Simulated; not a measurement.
# Si3Sb2As2: one candidate of a structure search, part 2 of 2

Where does this trial cell of Si3Sb2As2 go when cell and atoms are let free?

DFT PBE, scalar-relativistic, plane waves, PAW.

**4. Another rough relaxation**

The last step of the unfinished run is taken as the new start.

input.yaml reads:

```yaml
crystal:
  lattice:
    - [5.6622474037, -2.786e-07, 0.0]
    - [-2.8311234606, 4.9036502334, 0.0]
    - [0.0, 0.0, 29.98304536]
  atoms:
    - { symbol: Si, position: [0.5, 0.5, 0.2940338962] }
    - { symbol: Si, position: [0.5, 0.0, 0.2940338962] }
    - { symbol: Si, position: [1.0, 0.5, 0.2940338962] }
    - { symbol: Sb, position: [0.6666666667, 0.3333333333, 0.3749410079] }
    - { symbol: Sb, position: [0.3333333333, 0.6666666667, 0.3749410079] }
    - { symbol: As, position: [0.6666666667, 0.3333333333, 0.2285984999] }
    - { symbol: As, position: [0.3333333333, 0.6666666667, 0.2285984999] }
  periodic: [true, true, false]
basis:
  ecutwfc: 420
kpoints:
  mp_grid: { grid: [6, 6, 1] }
hamiltonian:
  xc: pbe
scf:
  occupations: { method: gaussian, width: 0.1 }
  lower_state_search: "off"
output:
  forces: true
  stress: true
  eigenvalues: true
relax:
  adjacent_minimum: "off"
  f_tol: 0.04
  max_steps: 70
  cell: { stress_2d_tol: 0.16 }
```

Run with:

```sh
$ dft run input.yaml --threads 1 --pin off --max-ram 2048MiB --backend cpu --events-out ev --progress --plain --runs-dir out
```

What it wrote, cut to the lines that bear on the results:

```text
[...]
relax step   4: F+E_penalty+E_count = -24584.27677046 eV  Δ(F+E_penalty+E_count) = +1.409e-3 eV  max|allowed force component| = 2.407e-2 eV/Å  Δτ_max = 0.0000 Å  P = +0.047 N/m  Ω = 853.454 Å³  fix = [c, alpha, beta]  reactions: c +0.000 N/m  stress off target by 4.74e-2 N/m on what of [...]
SCF converged after 7 iterations
Free energy (F): -24584.276770 eV
[...]
E sigma→0 (E₀):  -24584.264477 eV
Entropy (-TS):   -0.024586 eV (-3.512 meV/atom)
Fermi energy:    -3.936203 eV
[...]
--- Forces (eV/Å), atoms counted from 1 ---
  atom   1  Si     0.00000000    -0.00000000     0.01236190
  atom   2  Si     0.00000000     0.00000000     0.01236190
  atom   3  Si    -0.00000000    -0.00000000     0.01236190
  atom   4  Sb     0.00000000    -0.00000000     0.00552322
  atom   5  Sb    -0.00000000     0.00000000     0.00552322
[...]
--- Relaxed structure (3 steps of the walk, 3 accepted, 1 SCFs on fresh bases) ---
  F+E_penalty+E_count = -24584.27677046 eV   max|allowed force component| = 2.407e-2 eV/Å   (the final SCF, on the basis selected at the relaxed cell)
  cell:  # Å, volume = 853.4541 Å³
    - [5.500201844457802, -2.706130197446399e-7, -2.3464289116713033e-81]
    - [-2.750100687871151, 4.763314658548992, 4.953975546750166e-81]
    - [-1.3499285586030228e-80, 2.5116090450309593e-80, 32.57558811092033]
  atoms:
    - { symbol: Si, position: [0.5, 0.49999999999999994, 0.270005406003211] }
    - { symbol: Si, position: [0.5, -1.423689321129011e-81, 0.270005406003211] }
    - { symbol: Si, position: [1.0, 0.5, 0.270005406003211] }
    - { symbol: Sb, position: [0.6666666666666667, 0.33333333333333337, 0.3444336924612016] }
    - { symbol: Sb, position: [0.33333333333333337, 0.6666666666666666, 0.3444336924612016] }
    - { symbol: As, position: [0.6666666666666667, 0.33333333333333337, 0.21201436021516595] }
    - { symbol: As, position: [0.33333333333333337, 0.6666666666666666, 0.21201436021516595] }
```

It took 2.1 min on 1 thread of Arm Neoverse V1, shared host; peak memory 0.89 GiB.

**5. Full relaxation**

The end of the coarse run is the new start.

input.yaml reads:

```yaml
crystal:
  lattice:
    - [5.5002018445, -2.706e-07, 0.0]
    - [-2.7501006879, 4.7633146585, 0.0]
    - [0.0, 0.0, 32.5755881109]
  atoms:
    - { symbol: Si, position: [0.5, 0.5, 0.270005406] }
    - { symbol: Si, position: [0.5, 0.0, 0.270005406] }
    - { symbol: Si, position: [1.0, 0.5, 0.270005406] }
    - { symbol: Sb, position: [0.6666666667, 0.3333333333, 0.3444336925] }
    - { symbol: Sb, position: [0.3333333333, 0.6666666667, 0.3444336925] }
    - { symbol: As, position: [0.6666666667, 0.3333333333, 0.2120143602] }
    - { symbol: As, position: [0.3333333333, 0.6666666667, 0.2120143602] }
  periodic: [true, true, false]
basis:
  ecutwfc: 420
kpoints:
  mp_grid: { grid: [6, 6, 1] }
hamiltonian:
  xc: pbe
scf:
  occupations: { method: gaussian, width: 0.01 }
output:
  forces: true
  stress: true
  eigenvalues: true
  write_density: true
  write_potential: true
  elf: true
  volumetric_format: npy
relax:
  adjacent_minimum: "off"
  f_tol: 0.01
  max_steps: 80
  cell: { stress_2d_tol: 0.02 }
```

Run with:

```sh
$ dft run input.yaml --threads 1 --pin off --max-ram 2048MiB --backend cpu --events-out ev --progress --plain --runs-dir out
```

What it wrote, cut to the lines that bear on the results:

```text
Warning: RAYON_NUM_THREADS=1 ignored (pool sized by the plan → 1); use --threads N
[...]
[... 5 set-up lines as earlier in the session ...]
[...]
Crystal: 7 atoms, lattice volume = 853.454 Å³
Basis set: ecut = 420 eV, 16663 PW (Γ), exchange–correlation on 80×80×450 points (8 copies of the dense FFT grid, shifted against one another)
Bands: 44, of which v1, the nominal top of the filled ones, is band 36 counted from 1 (35 counted from 0)
[... 1 set-up line as earlier in the session ...]
Space group: P6mm (ITA 183), of the structure as read, at distance tolerance 9.5e-5 Å
k-points: 7 of 36
[...]
SCF iter   1: F=—  HF=-24584.278274 eV  |F-HF|=—  |Δ(HF+E_count)|=         —  Δρ=2.02e-3  dr2=5.60e-2  ethr=1.77e-3  ⟨swp⟩=13.6  Hψ=1743  notcnv=0
[...]
WARN: The output density's exchange-correlation potential varies sharply where the density is thin. Do not read a vacuum level from v_tot or v_xc, or from such a field of the output density. On a cell that repeats whose density bears no net charge and no dipole along the vacuum's axis use [...]
       -0.000000      -0.000000       0.000000
  P = ½ c Tr σ = 0.0083 N/m
--- Band table (eV; the first three rows and the last of 7) ---
[...]
  ° read free of the cell's end (the report's vacuum.weakly_bound_levels)
--- Relaxed structure (3 steps of the walk, 3 accepted, 1 SCFs on fresh bases) ---
  F+E_penalty+E_count = -24584.26745605 eV   max|allowed force component| = 2.939e-3 eV/Å   (the final SCF, on the basis selected at the relaxed cell)
  cell:  # Å, volume = 854.0167 Å³
    - [5.5020145433187935, -2.7069121797486284e-7, 4.386497277790209e-85]
    - [-2.7510070372339253, 4.764884501851122, 1.173469207903387e-85]
    - [2.59795438135457e-84, 2.302447324013267e-84, 32.5755881109]
  atoms:
    - { symbol: Si, position: [0.5, 0.5, 0.26995015166351194] }
    - { symbol: Si, position: [0.5, -3.308722450212111e-24, 0.26995015166351194] }
    - { symbol: Si, position: [1.0, 0.5, 0.26995015166351194] }
    - { symbol: Sb, position: [0.6666666666666667, 0.33333333333333337, 0.34466311465209754] }
    - { symbol: Sb, position: [0.33333333333333337, 0.6666666666666667, 0.34466311465209754] }
    - { symbol: As, position: [0.6666666666666667, 0.33333333333333337, 0.2118678195526347] }
    - { symbol: As, position: [0.33333333333333337, 0.6666666666666667, 0.2118678195526347] }
```

It took 2.2 min on 1 thread of Arm Neoverse V1, shared host; peak memory 0.86 GiB.

Relaxation path:

| step | energy from step 1 (eV/cell) | largest force component (eV/Å) | area (Å²) |
| --- | --- | --- | --- |
| 1 | 0.0000 | 0.0531 | 26.199 |
| 2 | -0.0005 | 0.0276 | 26.199 |
| 3 | -0.0007 | 0.0030 | 26.216 |
| 4 | -0.0007 | 0.0029 | 26.216 |

Step 1 is the start. The plane-wave basis is chosen anew at step 4, where the geometry repeats and the energy can jump.

|  | before | after |
| --- | --- | --- |
| a (Å) | 5.500 | 5.502 |
| b (Å) | 5.500 | 5.502 |
| γ (°) | 120.0 | 120.0 |
| area (Å²/atom) | 3.74 | 3.75 |
| thickness between outermost nuclei (Å) | 4.31 | 4.33 |
| shortest distance (Å) | 2.468 | 2.470 |
| layer group | p6mm (No. 77) | p6mm (No. 77) |

Density in a lattice plane of the grid's cell (edges 5.50 and 32.58 Å, at 0.333 of the third edge), which holds Sb and As.

Ten even steps from ' ' (0.00 e/Å³) to '@' (17.36 e/Å³):
```
            
            
            
            
            
            
            
            
            
            
            
            
        @@  
            
            
        **  
            
            
            
            
```
Columns run along the first of these edges and rows up along the second, over one cell in 6 and 20 even steps from the bottom left corner. Atoms in the plane (fractional): Sb at (0.67, 0.34), As at (0.67, 0.21).

ELF in the same plane.

Ten even steps from '0' (0.00) to '9' (0.71):
```
000000
000000
000000
000000
000000
000000
000000
000000
000000
000000
000000
010474
464505
737757
757959
152959
000151
000000
000000
000000
```
Columns run along the first of these edges and rows up along the second, over one cell in 6 and 20 even steps from the bottom left corner. Atoms in the plane (fractional): Sb at (0.67, 0.34), As at (0.67, 0.21).

Both are smooth fields of the valence electrons: close to the nuclei they are not physical.

Maxima of ELF outside the ion cores: 0.82 beside As, off the lines to its neighbours, 1.3 Å from As; 0.79 beside Si, off the lines to its neighbours, 0.9 Å from Si; 0.78 in the shell around Si, 0.9 Å from Si.

**6. Outcome**

This closing draws on all 2 parts. Changes of volume or cell count from the first structure of part 1.

| quantity | value |
| --- | --- |
| symmetry at the end (tolerance 0.02 Å) | layer group p6mm (No. 77) |
| relaxed cell | a = 5.502 Å, b = 5.502 Å, γ = 120.0° |
| area | 3.75 Å²/atom |
| thickness between outermost nuclei | 4.33 Å |
| energy over the elements | +0.63 eV/atom |
| gap on the mesh | 0.10 eV |

What this shows: The layer group p6mm (No. 77) is kept, and the area per atom shrinks by 18.7 % from the first guess. The formation energy is positive, so the separate elements lie lower. No finished test with a distortion of lower symmetry is shown, so the end may be a saddle point. These runs have no spin-orbit coupling; with Sb it would split and shift bands.
